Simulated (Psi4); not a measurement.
# PBE/def2-TZVPPD (core potential) run of HI (SMILES I)

Aim: the vertical singlet–triplet gap of HI at PBE/def2-TZVPPD (core potential), from 2 runs. 

The calculation is run with Psi4 1.11.

1 further run of the same task is left out (it didn't finish).

**The experiment to reproduce.**

From NIST CCCBDB, for the gas: dipole moment 0.45 D.

The results are compared with them further down.

## 1. Starting point

The species is HI (2 atoms), meant as a singlet with charge 0. As SMILES, `I`. Geometry: relaxed at PBE0-D4/def2-TZVP.

Bond lengths: I1–H2 1.610 Å.

## 2. The energy at PBE/def2-TZVPPD (core potential)

Contents of input.inp:

```
memory 1.6 GB

molecule m {
  I     -0.683900     0.245800    -0.346200
  H      0.683900    -0.245800     0.346200
  symmetry c1
}

set {
  basis def2-TZVPPD
  puream true
  e_convergence 1e-09
  d_convergence 1e-08
  scf_type pk
  dft_radial_points 99
  dft_spherical_points 590
}

e_tot = energy("pbe")
```

Launch:

```sh
$ psi4 -n 1 input.inp input.out
```

input.out:

```text
[...]
    !!!  WARNING: ECP capability is in beta. Please check occupations closely.  !!!
[...]
  Running in c1 symmetry.
[...]
  Nuclear repulsion =    8.217251164594737
[...]
  Multiplicity = 1
[...]
  Nalpha       = 13
  Nbeta        = 13
[...]
    Number of basis functions: 76
[...]
   @RKS iter   1:  -297.78227359698690   -1.63949e+00   1.39231e-02 DIIS/ADIIS
[...]
   @RKS iter  11:  -298.29179956817609   -7.38964e-13   1.16032e-09 DIIS
[...]
    Orbital Energies [Eh]
    ---------------------
    Doubly Occupied:
       1A     -6.621817     2A     -4.689949     3A     -4.677981
       4A     -4.677981     5A     -1.827664     6A     -1.823308
       7A     -1.823308     8A     -1.813503     9A     -1.813503
      10A     -0.658828    11A     -0.376412    12A     -0.249697
      13A     -0.249697
[...]
  @RKS Final Energy:  -298.29179956817609
   => Energetics <=
    Nuclear Repulsion Energy =              8.2172511645947370
    One-Electron Energy =                -534.7117256635033300
    Two-Electron Energy =                 250.7420212230089192
    DFT Exchange-Correlation Energy =     -22.5393462922763703
    Empirical Dispersion Energy =           0.0000000000000000
    VV10 Nonlocal Energy =                  0.0000000000000000
    Total Energy =                       -298.2917995681760885
[...]
 Multipole Moments:
 ------------------------------------------------------------------------------------
     Multipole            Electronic (a.u.)      Nuclear  (a.u.)        Total (a.u.)
 ------------------------------------------------------------------------------------
 L = 1.  Multiply by 2.5417464519 to convert [e a0] to [Debye]
 Dipole X            :         -0.0000000           -0.0000000           -0.0000000
 Dipole Y            :         -0.0000000           -0.0000000           -0.0000000
 Dipole Z            :         -2.2594439            2.4191337            0.1596899
 Magnitude           :                                                    0.1596899
[...]
```

Wall time 3.9 s (1 thread of Intel Xeon 6975P-C (Granite Rapids), shared host); peak memory 0.5 GiB.

## 3. The triplet: energy and gradient at UPBE/def2-TZVPPD (core potential)

Contents of input.json:

```json
{
  "schema_name": "qcschema_input",
  "schema_version": 1,
  "molecule": {
    "schema_name": "qcschema_molecule",
    "schema_version": 2,
    "symbols": ["I", "H"],
    "geometry": [-1.2923837, 0.46449468, -0.65422318, 1.2923837, -0.46449468, 0.65422318],
    "molecular_charge": 0,
    "molecular_multiplicity": 3,
    "fix_symmetry": "c1"
  },
  "driver": "gradient",
  "model": {
    "method": "pbe",
    "basis": "def2-TZVPPD"
  },
  "keywords": {
    "reference": "uks",
    "puream": true,
    "e_convergence": 1e-09,
    "d_convergence": 1e-08,
    "scf_type": "pk",
    "dft_radial_points": 99,
    "dft_spherical_points": 590,
    "maxiter": 100,
    "scf_properties": ["QUADRUPOLE", "LOWDIN_CHARGES", "WIBERG_LOWDIN_INDICES"]
  }
}
```

Launch:

```sh
$ psi4 --qcschema input.json -n 1 --memory 1600MB
```

stdout:

```text
[...]
    !!!  WARNING: ECP capability is in beta. Please check occupations closely.  !!!
[...]
  Running in c1 symmetry.
[...]
  Nuclear repulsion =    8.217251165212911
[...]
  Multiplicity = 3
[...]
  Nalpha       = 14
  Nbeta        = 12
[...]
    Number of basis functions: 76
[...]
   @UKS iter   1:  -297.72154811045311   -1.58010e+00   1.23506e-02 DIIS/ADIIS
[...]
   @UKS iter  15:  -298.11087124508731   -1.81899e-12   5.22271e-09 DIIS
[...]
   @S^2 Observed:                2.003103666E+00
[...]
    Orbital Energies [Eh]
    ---------------------
    Alpha Occupied:
       1A     -6.677627     2A     -4.748830     3A     -4.735709
       4A     -4.729206     5A     -1.887054     6A     -1.884312
       7A     -1.878948     8A     -1.867864     9A     -1.867812
      10A     -0.713659    11A     -0.395173    12A     -0.333395
      13A     -0.293171    14A     -0.089909
    Alpha Virtual:
      15A     -0.012356    16A      0.001417    17A      0.009278
      18A      0.014315    19A      0.034583    20A      0.046162
      21A      0.047154    22A      0.048591    23A      0.118578
      24A      0.146260    25A      0.187328    26A      0.197552
[...]
  @UKS Final Energy:  -298.11087124508731
   => Energetics <=
    Nuclear Repulsion Energy =              8.2172511652129110
    One-Electron Energy =                -533.3072787615410562
    Two-Electron Energy =                 249.5192342893374473
    DFT Exchange-Correlation Energy =     -22.5400779380965908
    Empirical Dispersion Energy =           0.0000000000000000
    VV10 Nonlocal Energy =                  0.0000000000000000
    Total Energy =                       -298.1108712450873099
[...]
 Multipole Moments:
 ------------------------------------------------------------------------------------
     Multipole            Electronic (a.u.)      Nuclear  (a.u.)        Total (a.u.)
 ------------------------------------------------------------------------------------
 L = 1.  Multiply by 2.5417464519 to convert [e a0] to [Debye]
 Dipole X            :         -0.0000001            0.0000000           -0.0000001
 Dipole Y            :         -0.0000002           -0.0000000           -0.0000002
 Dipole Z            :         -2.6096517            2.4191337           -0.1905180
 Magnitude           :                                                    0.1905180
 L = 2.  Multiply by 1.3450342976 to convert [e a0^2] to [Debye ang]
 Quadrupole XX       :        -19.7565652            0.0000000          -19.7565652
 Quadrupole XY       :         -1.2285170           -0.0000000           -1.2285170
[...]
  -Total Gradient:
     Atom            X                  Y                   Z
    ------   -----------------  -----------------  -----------------
       1       -0.000000001962     0.000000000419     0.106451500307
       2        0.000000001962    -0.000000000420    -0.106455047035
[...]
```

The result, in JSON:

```text
{
 "driver": "gradient",
 "model": {
  "method": "pbe",
  "basis": "def2-TZVPPD"
 },
 "success": true,
 "return_result": [-1.9615429431899535e-09, 4.1886258623858445e-10, 0.10645150030738211, 1.9621478963168063e-09, -4.204834153645412e-10, -0.10645504703517407],
 "properties": {
  "calcinfo_nbasis": 76,
  "calcinfo_nmo": 76,
  "calcinfo_nalpha": 14,
  "calcinfo_nbeta": 12,
  "calcinfo_natom": 2,
  "nuclear_repulsion_energy": 8.217251165212911,
  "return_energy": -298.1108712450873,
  "return_gradient": [-1.9615429431899535e-09, 4.1886258623858445e-10, 0.10645150030738211, 1.9621478963168063e-09, -4.204834153645412e-10, -0.10645504703517407],
  "scf_one_electron_energy": -533.307278761541,
  "scf_two_electron_energy": 249.51923428933745,
  "scf_xc_energy": -22.54007793809659,
  "scf_dipole_moment": [-5.1779283335424105e-08, -2.11784905765613e-07, -0.1905179769207468],
  "scf_total_energy": -298.1108712450873,
  "scf_total_gradient": [-1.9615429431899535e-09, 4.1886258623858445e-10, 0.10645150030738211, 1.9621478963168063e-09, -4.204834153645412e-10, -0.10645504703517407],
  "scf_iterations": 15
 }
}
```

Wall time 7.8 s (1 thread of Intel Xeon 6975P-C (Granite Rapids), shared host); peak memory 0.5 GiB.

## 4. Results

Level: PBE/def2-TZVPPD (core potential).

| quantity | value |
| --- | --- |
| singlet: total energy | -298.29180 Eh |
| singlet: dipole moment | 0.41 D |
| singlet: HOMO energy | -6.79 eV |
| singlet: LUMO energy | -1.79 eV |
| singlet: HOMO–LUMO gap | 5.01 eV |
| triplet: total energy | -298.11087 Eh |
| triplet: dipole moment | 0.48 D |
| triplet: HOMO energy (highest over α and β) | -2.45 eV |
| triplet: ⟨S²⟩ | 2.003 |
| triplet: largest force on an atom | 5.474 eV/Å |
| vertical energy of the triplet above the singlet | 4.923 eV |

**Reading.** At this shape the triplet lies 4.92 eV (475 kJ/mol) above the singlet. At PBE/def2-TZVPPD: The measured dipole moment is 0.45 D (NIST CCCBDB); the computed value is 0.04 D (10 %) too low.
